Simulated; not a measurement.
# Sc2Si3Se: from a guess to a relaxed structure

Where does this trial cell of Sc2Si3Se go when cell and atoms are let free?

Method: DFT PBE, scalar-relativistic, plane waves, PAW.

1 further run of the same task is left out (it didn't finish).

### 1 The starting structure

It takes space group R-3m (No. 166, trigonal). Conventional cell: a = 5.578 Å, b = 5.578 Å, c = 13.395 Å, α = 90.00°, β = 90.00°, γ = 120.00°. Sc (site symmetry 3m) is surrounded by 9 Si at 3.23 to 3.25 Å and 3 Se at 3.27 Å and 4 Sc at 3.34 to 3.41 Å. Si (site symmetry 2/m) has 2 Se at 2.75 Å and 4 Si at 2.79 Å and 6 Sc at 3.23 to 3.25 Å as nearest neighbours. Se (site symmetry -3m) is surrounded by 6 Si at 2.75 Å and 6 Sc at 3.27 Å.

As a file:

```xyz
6
Lattice="2.7890 1.6103 4.4649 -2.7890 1.6103 4.4649 0.0000 -3.2205 4.4649" Properties=species:S:1:pos:R:3 pbc="T T T"
Sc    0.0000    0.0000    8.3651
Sc    0.0000    0.0000    5.0296
Si   -1.3945    0.8051    2.2324
Si    1.3945    0.8051    2.2324
Si    0.0000   -1.6103    2.2324
Se    0.0000    0.0000    0.0000
```

Recipe of the guess: species swapped into a database cell of Zr2Al3Zn (R-3m, No. 166), with Sc on the Zr sites, Si on the Al sites and Se on the Zn sites. The dimensions are guesses.

### 2 Probe: one point on a coarse mesh

Input file input.yaml:

```yaml
crystal:
  lattice:
    - [2.78904544, 1.61025614, 4.46488428]
    - [-2.78904544, 1.61025614, 4.46488428]
    - [0.0, -3.22051227, 4.46488428]
  atoms:
    - { symbol: Sc, position: [0.62451041, 0.62451041, 0.62451041] }
    - { symbol: Sc, position: [0.37548959, 0.37548959, 0.37548959] }
    - { symbol: Si, position: [0.0, 0.5, 0.0] }
    - { symbol: Si, position: [0.5, 0.0, 0.0] }
    - { symbol: Si, position: [0.0, 0.0, 0.5] }
    - { symbol: Se, position: [0.0, 0.0, 0.0] }
basis:
  ecutwfc: 420
kpoints:
  mp_grid: { grid: [6, 6, 6] }
hamiltonian:
  xc: pbe
scf:
  occupations: { method: gaussian, width: 0.1 }
  lower_state_search: "off"
output:
  forces: true
  stress: true
  eigenvalues: true
```

Run with:

```console
dft run input.yaml --threads 1 --pin off --max-ram 2560MiB --backend cpu --events-out ev --progress --plain --runs-dir out
```

What it wrote (excerpt; [...] marks lines left out):

```text
Warning: RAYON_NUM_THREADS=1 ignored (pool sized by the plan → 1); use --threads N
[...]
Pseudopotentials: kind: paw
Pseudopotential: Sc, paw, valence charge 11, recommended cutoff 420 eV (normal), Sc.paw
Pseudopotential: Si, paw, valence charge 4, recommended cutoff 420 eV (normal), Si.paw
Pseudopotential: Se, paw, valence charge 16, recommended cutoff 420 eV (normal), Se.paw
Functional definition: PBE
[...]
Crystal: 6 atoms, lattice volume = 120.313 Å³
Basis set: ecut = 420 eV, 2367 PW (Γ), exchange–correlation on 80×80×80 points (8 copies of the dense FFT grid, shifted against one another)
Bands: 31, of which v1, the nominal top of the filled ones, is band 25 counted from 1 (24 counted from 0)
[...]
SCF converged after 7 iterations
Free energy (F): -11648.120049 eV
[...]
E sigma→0 (E₀):  -11648.094911 eV
Entropy (-TS):   -0.050277 eV (-8.379 meV/atom)
Fermi energy:    9.912812 eV
[...]
--- Forces (eV/Å), atoms counted from 1 ---
  atom   1  Sc     0.00000000    -0.00000000    -0.05228655
  atom   2  Sc    -0.00000000     0.00000000     0.05228655
  atom   3  Si     0.00000000    -0.00000000     0.00000000
  atom   4  Si     0.00000000     0.00000000    -0.00000000
  atom   5  Si    -0.00000000    -0.00000000    -0.00000000
  atom   6  Se    -0.00000000    -0.00000000     0.00000000
[...]
--- Stress (GPa, compression-positive) ---
       -7.176486      -0.000000       0.000000
       -0.000000      -7.176486       0.000000
        0.000000       0.000000      -5.266273
  P = ⅓ Tr σ = -6.5397 GPa (-65.397 kbar)
--- Band table (eV; the first three rows and the last of 32) ---
[...]
```

It took 22 s on 1 thread of AMD EPYC, shared host; peak memory 0.5 GiB.

Read-out: pressure -6.5 GPa, largest force 0.05 eV/Å, gap on this mesh none (metal). A cheap, loose relaxation comes first.

(Continued in part 2 of 3.)
